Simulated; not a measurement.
IrRu: the effect of functional

IrRu:

```
CELL_PARAMETERS angstrom
1.36588 0.78859 4.48402
-1.36588 0.78859 4.48402
0.00000 -1.57719 4.48402
ATOMIC_POSITIONS crystal
Ir 0.00000 0.00000 0.00000
Ru 0.50000 0.50000 0.50000
```

The cell comes from a database or a generator and needn't be the stable form of this composition.

The cell isn't the ideal one: volume scaled by 1.04.

Alike in all runs:

| Item | Value |
| --- | --- |
| Program | unnamed code |
| Task | single point |
| Potentials or basis | all-electron LAPW, scalar-relativistic |
| Cutoff | 279 eV (chosen from the basis error) |
| Basis error allowed | 0.001 eV/atom |
| k mesh | 11 × 11 × 11 |
| Occupations | fermi-dirac, width 0.05 eV |
| Spin | no spin polarisation |

```csv
functional,pressure (GPa)
LDA,?
PBEsol,-18.1
r2SCAN,-14.2
```

Question: What does the run with functional LDA give?

Answer: Pressure -23.5 GPa.

Timing: 3 timed runs behind this (inputs of 2 atoms) took 77 s to 1.9 min of wall time each, on one thread of Intel Xeon at 2.7 GHz. The hosts were shared, and the program was a development build.
